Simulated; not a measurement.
# C2H8S2Si: a spread of methods and bases, part 2 of 2

Gaussian basis; the settings change from run to run. The steps go on from the part before.

## (7) BHLYP/ANO-RCC-VTZP

Options: unrestricted orbitals, atoms shaken by 0.08 Å, D3(BJ) with three-body dispersion.

Input file in.yaml:

```yaml
crystal:
  periodic: [false, false, false]
  atoms:
    - {symbol: C, position_ang: [-1.860937, 0.960132, 0.752077]}
    - {symbol: Si, position_ang: [-0.303853, 1.402388, 0.087530]}
    - {symbol: S, position_ang: [1.347517, 0.307602, 1.024462]}
    - {symbol: S, position_ang: [0.841080, -1.564622, 0.729162]}
    - {symbol: C, position_ang: [1.719448, -1.842902, -0.800410]}
    - {symbol: H, position_ang: [-1.944944, 1.277126, 1.753329]}
    - {symbol: H, position_ang: [-2.212206, -0.079777, 0.819098]}
    - {symbol: H, position_ang: [-2.812482, 1.508933, 0.122563]}
    - {symbol: H, position_ang: [0.058436, 2.973779, 0.133124]}
    - {symbol: H, position_ang: [-0.163329, 0.853026, -1.296144]}
    - {symbol: H, position_ang: [1.191432, -1.222071, -1.536654]}
    - {symbol: H, position_ang: [1.417164, -2.769183, -1.081338]}
    - {symbol: H, position_ang: [2.827217, -1.727910, -0.602398]}
basis:
  gaussian: {orbitals: ANO-RCC-VTZP}
magnetization: {spin_polarized: true, initial_magnetization: 0}
hamiltonian: {xc: {name: BHLYP}, dispersion: d3bjatm}
output: {forces: true}
```

Launch:

```console
$ dft run in.yaml --threads 2 --pin off --events-out ev --progress --plain --max-ram 32768MiB --backend cuda --devices 0, --max-vram 18GiB
```

The log of the run (excerpt; [...] marks lines left out):

```text
Functional definition: BHLYP
  name "BHLYP"
  cite "Becke, J. Chem. Phys. 98, 1372 (1993) doi:10.1063/1.464304"
  cite "Becke, Phys. Rev. A 38, 3098 (1988) doi:10.1103/PhysRevA.38.3098"
  cite "Lee, Yang & Parr, Phys. Rev. B 37, 785 (1988) doi:10.1103/PhysRevB.37.785"
[...]
2185 factors; their error is unknown
[...]
mean field -31830.15907994 eV, -1169.7367709311 hartree, gradient 5.1e-5 eV, S^2 0.000000; 0 other end points of the search recorded, 0 dependent functions left out
[...]
reference -31830.15932262 eV, -1169.7367798495 hartree; 33, 33 occupied and 241, 241 virtual orbitals, 2185 factors
Total energy: -31830.70658306 eV, -1169.7568912998 hartree
Relativity: scalar
Atom 0 at    -1.860937     0.960132     0.752077 Å, force    -5.590129     0.260704    -1.014818 eV/Å
Atom 1 at    -0.303853     1.402388     0.087530 Å, force     3.064361     0.893024    -1.740837 eV/Å
[...]
Atom 3 at     0.841080    -1.564622     0.729162 Å, force    -0.631029    -1.519842     0.142020 eV/Å
Atom 4 at     1.719448    -1.842902    -0.800410 Å, force     0.598136     2.310312     0.526399 eV/Å
Atom 5 at    -1.944944     1.277126     1.753329 Å, force    -0.186723     0.755006     1.062121 eV/Å
Atom 6 at    -2.212206    -0.079777     0.819098 Å, force     0.833716     0.325150    -0.550355 eV/Å
Atom 7 at    -2.812482     1.508933     0.122563 Å, force     2.891018    -1.335272     1.797357 eV/Å
Atom 8 at     0.058436     2.973779     0.133124 Å, force    -0.536033    -1.979150     0.056817 eV/Å
Atom 9 at    -0.163329     0.853026    -1.296144 Å, force    -0.255837     0.526426     0.158197 eV/Å
Atom 10 at     1.191432    -1.222071    -1.536654 Å, force     1.299189     0.267017     0.204751 eV/Å
Atom 11 at     1.417164    -2.769183    -1.081338 Å, force    -0.085177    -3.051113    -0.683435 eV/Å
Atom 12 at     2.827217    -1.727910    -0.602398 Å, force    -1.673723    -0.031630    -0.925770 eV/Å
Dipole moment:    -0.297319    -0.001344    -0.251883 e Å
```

Run time: 11 s. Hardware: 1 × H100 (card shared with other runs) with 2 threads of AMD EPYC 7R13, shared host; peak host memory 1.2 GiB.

Largest force 5.687 eV/Å, dipole 1.87 D, ⟨S²⟩ 0.000.

## (8) LC-wPBE/def2-SVP

This run has coordinates scaled by 1.25.

Input file in.yaml:

```yaml
crystal:
  periodic: [false, false, false]
  atoms:
    - {symbol: C, position_ang: [-2.420625, 1.252907, 0.993522]}
    - {symbol: Si, position_ang: [-0.354304, 1.700537, 0.023197]}
    - {symbol: S, position_ang: [1.659973, 0.535886, 1.364509]}
    - {symbol: S, position_ang: [0.978711, -1.903815, 0.905173]}
    - {symbol: C, position_ang: [2.085658, -2.345291, -1.003726]}
    - {symbol: H, position_ang: [-2.473343, 1.745857, 2.264930]}
    - {symbol: H, position_ang: [-2.637306, -0.093716, 1.038423]}
    - {symbol: H, position_ang: [-3.421942, 1.827164, 0.261709]}
    - {symbol: H, position_ang: [0.034752, 3.520558, 0.060723]}
    - {symbol: H, position_ang: [-0.310357, 1.106101, -1.738336]}
    - {symbol: H, position_ang: [1.667502, -1.527143, -2.009429]}
    - {symbol: H, position_ang: [1.787218, -3.639685, -1.321608]}
    - {symbol: H, position_ang: [3.429436, -2.222860, -0.820586]}
basis:
  gaussian: {orbitals: def2-SVP}
hamiltonian: {xc: {name: LC-wPBE}}
```

Launch:

```console
$ dft run in.yaml --threads 2 --pin off --events-out ev --progress --plain --max-ram 32768MiB --backend cpu
```

The log of the run (excerpt; [...] marks lines left out):

```text
Functional definition: LC-wPBE
  name "LC-wPBE"
  cite "Vydrov & Scuseria, J. Chem. Phys. 125, 234109 (2006) doi:10.1063/1.2409292"
  cite "Heyd & Scuseria, J. Chem. Phys. 120, 7274 (2004) doi:10.1063/1.1668634"
  cite "Ernzerhof & Perdew, J. Chem. Phys. 109, 3313 (1998) doi:10.1063/1.476928"
  cite "Perdew, Burke & Ernzerhof, Phys. Rev. Lett. 77, 3865 (1996) doi:10.1103/PhysRevLett.77.3865"
  parent pbe
[...]
1386 factors; their error is unknown
479 factors; integrals over basis functions are off by at most 3.6e-5 eV
[...]
mean field -31721.39250764 eV, -1165.7396731235 hartree, gradient 2.5e-5 eV, S^2 0.000000; 0 other end points of the search recorded, 0 dependent functions left out
reference -31721.39250764 eV, -1165.7396731238 hartree; 33, 33 occupied and 89, 89 virtual orbitals, 1386 factors
Total energy: -31721.39250764 eV, -1165.7396731238 hartree
```

Run time: 2.2 s. Hardware: 2 threads of AMD EPYC 7R13, shared host.

## (9) PBE-QIDH/def2-mTZVPP

This run has the search for lower states set to light.

Input file in.yaml:

```yaml
crystal:
  periodic: [false, false, false]
  atoms:
    - {symbol: C, position_ang: [-1.936500, 1.002326, 0.794818]}
    - {symbol: Si, position_ang: [-0.283443, 1.360429, 0.018557]}
    - {symbol: S, position_ang: [1.327978, 0.428709, 1.091607]}
    - {symbol: S, position_ang: [0.782969, -1.523052, 0.724138]}
    - {symbol: C, position_ang: [1.668527, -1.876233, -0.802981]}
    - {symbol: H, position_ang: [-1.978674, 1.396685, 1.811944]}
    - {symbol: H, position_ang: [-2.109845, -0.074973, 0.830738]}
    - {symbol: H, position_ang: [-2.737554, 1.461731, 0.209367]}
    - {symbol: H, position_ang: [0.027802, 2.816446, 0.048579]}
    - {symbol: H, position_ang: [-0.248285, 0.884881, -1.390669]}
    - {symbol: H, position_ang: [1.334002, -1.221714, -1.607543]}
    - {symbol: H, position_ang: [1.429775, -2.911748, -1.057286]}
    - {symbol: H, position_ang: [2.743549, -1.778288, -0.656469]}
basis:
  gaussian: {orbitals: def2-mTZVPP}
hamiltonian: {xc: {name: PBE-QIDH}}
scf: {lower_state_search: light}
output: {forces: true}
```

Same command.

The log of the run (excerpt; [...] marks lines left out):

```text
Functional definition: PBE-QIDH
  name "PBE-QIDH"
  cite "Brémond, Sancho-García, Pérez-Jiménez & Adamo, J. Chem. Phys. 141, 031101 (2014) doi:10.1063/1.4890314"
  cite "Perdew, Burke & Ernzerhof, Phys. Rev. Lett. 77, 3865 (1996) doi:10.1103/PhysRevLett.77.3865"
[...]
1476 factors; integrals over basis functions are off by at most 1.3e-3 eV
[...]
mean field -31725.86883263 eV, -1165.9041750328 hartree, gradient 6.9e-6 eV, S^2 0.000000; 0 other end points of the search recorded, 0 dependent functions left out
17 core orbitals not correlated: weight in the atoms' cores, before any rotation towards them, 1.000 or more for the frozen orbitals, at most 0.000 for the correlated occupied ones
reference -31725.86884536 eV, -1165.9041755008 hartree; 16, 16 occupied and 126, 126 virtual orbitals, 1476 factors
second order -21.81663471 eV of doubles, -0.00000000 eV of singles
[...]
Atom 3 at     0.782969    -1.523052     0.724138 Å, force    -0.184802    -0.344119     0.072489 eV/Å
Atom 4 at     1.668527    -1.876233    -0.802981 Å, force     0.162503    -0.080920    -0.288436 eV/Å
Atom 5 at    -1.978674     1.396685     1.811944 Å, force     0.003405    -0.060540    -0.145726 eV/Å
Atom 6 at    -2.109845    -0.074973     0.830738 Å, force     0.021399     0.152842     0.001618 eV/Å
Atom 7 at    -2.737554     1.461731     0.209367 Å, force     0.114591    -0.063569     0.080000 eV/Å
Atom 8 at     0.027802     2.816446     0.048579 Å, force    -0.035405    -0.196894     0.003046 eV/Å
Atom 9 at    -0.248285     0.884881    -1.390669 Å, force     0.002894     0.058782     0.192188 eV/Å
Atom 10 at     1.334002    -1.221714    -1.607543 Å, force     0.052479    -0.090246     0.131210 eV/Å
Atom 11 at     1.429775    -2.911748    -1.057286 Å, force     0.032905     0.158827     0.046069 eV/Å
Atom 12 at     2.743549    -1.778288    -0.656469 Å, force    -0.168664     0.000550    -0.009946 eV/Å
Dipole moment:    -0.150891    -0.044509    -0.327549 e Å
```

It took 13 s on 2 threads of AMD EPYC 7R13, shared host.

Largest force 0.397 eV/Å, dipole 1.75 D.

## (10) PBEsol/aug-pcseg-2

This run has density fitting with def2-universal-jkfit, a grid of angular degree 47, D3(BJ) dispersion, the search for lower states set to full.

in.yaml, as its differences from that of step 9:

```diff
@@ -17,5 +17,4 @@
 basis:
-  gaussian: {orbitals: def2-mTZVPP}
-hamiltonian: {xc: {name: PBE-QIDH}}
-scf: {lower_state_search: light}
-output: {forces: true}
+  gaussian: {orbitals: aug-pcseg-2, fitting: {mean_field: def2-universal-jkfit}, final_grid: {core_spheres: 20, valence_spheres: 16, degree: 47}}
+hamiltonian: {xc: {name: PBEsol}, dispersion: d3bj}
+scf: {lower_state_search: full}
```

Launch:

```console
$ dft run in.yaml --threads 2 --pin off --events-out ev --progress --plain --max-ram 32768MiB --backend cuda --devices 0, --max-vram 18GiB
```

The log of the run:

```text
Functional definition: PBEsol
  name "PBEsol"
  cite "Perdew et al., Phys. Rev. Lett. 100, 136406 (2008) doi:10.1103/PhysRevLett.100.136406"
  cite "Perdew, Burke & Ernzerhof, Phys. Rev. Lett. 77, 3865 (1996) doi:10.1103/PhysRevLett.77.3865"
  parent pbesol
  exchange = pbesol_x
  correlation = pbesol_c
678 factors; integrals over basis functions are off by at most 1.2e0 eV
mean field evaluation 1: about -31663.6087 eV, gradient 8.7e1 eV
mean field evaluation 2: about -31663.6076 eV, gradient 8.7e1 eV
mean field evaluation 4: about -31679.9238 eV, gradient 2.0e1 eV
mean field evaluation 8: about -31681.1073 eV, gradient 4.2e-1 eV
mean field evaluation 16: about -31681.1082 eV, gradient 1.9e-4 eV
mean field -31681.10822424 eV, -1164.2592530144 hartree, gradient 4.8e-5 eV, S^2 0.000000; 0 other end points of the search recorded, 0 dependent functions left out
reference -31681.10831003 eV, -1164.2592561671 hartree; 33, 33 occupied and 393, 393 virtual orbitals, 678 factors
Total energy: -31681.26899617 eV, -1164.2651612738 hartree
```

It took 8 s on 1 × H100 (card shared with other runs) with 2 threads of AMD EPYC 7R13, shared host; peak host memory 0.84 GiB.

## (11) The runs in one table

```
               level  charge  multiplicity  geometry  functions  energy (eV)   time
  B97M-V/def2-mTZVPP       0             1    scaled        159   -31747.289    7 s
       r2SCAN0/6-31G       0             1   relaxed         73   -31744.875  2.5 s
   B3LYP5/def2-mTZVP       0             1   relaxed        128   -31749.661   11 s
     LC-wPBE/cc-pVDZ       0             1   relaxed        122   -31743.826  2.2 s
        HSE06/6-31G*       0             1    shaken        103   -31738.243  2.5 s
  BHLYP/ANO-RCC-VTZP       0             1    shaken        274   -31830.707   11 s
    LC-wPBE/def2-SVP       0             1    scaled        122   -31721.393  2.2 s
PBE-QIDH/def2-mTZVPP       0             1   relaxed        159   -31733.141   13 s
  PBEsol/aug-pcseg-2       0             1   relaxed        426   -31681.269    8 s
```

## (12) Outcome

What follows sums up all 2 parts.

| quantity | value |
| --- | --- |
| runs | 9 |
| quickest | LC-wPBE/def2-SVP, 2.2 s |
| slowest | PBE-QIDH/def2-mTZVPP, 13 s |
| spread of total energies, same state and geometry | 68.4 eV |
| dipole, same state and geometry | 1.72 to 1.75 D |

PBE-QIDH/def2-mTZVPP took 6 times as long as LC-wPBE/def2-SVP. The jobs differ in tasks and options as well as level. The totals spread over 68 eV; they can't be compared across methods or bases. At the PBE0-D4/def2-TZVP geometry and in the same state, runs without warnings or point charges leave forces up to 1.12 eV/Å (B3LYP5/def2-mTZVP), against 5.7 eV/Å where the atoms were moved.
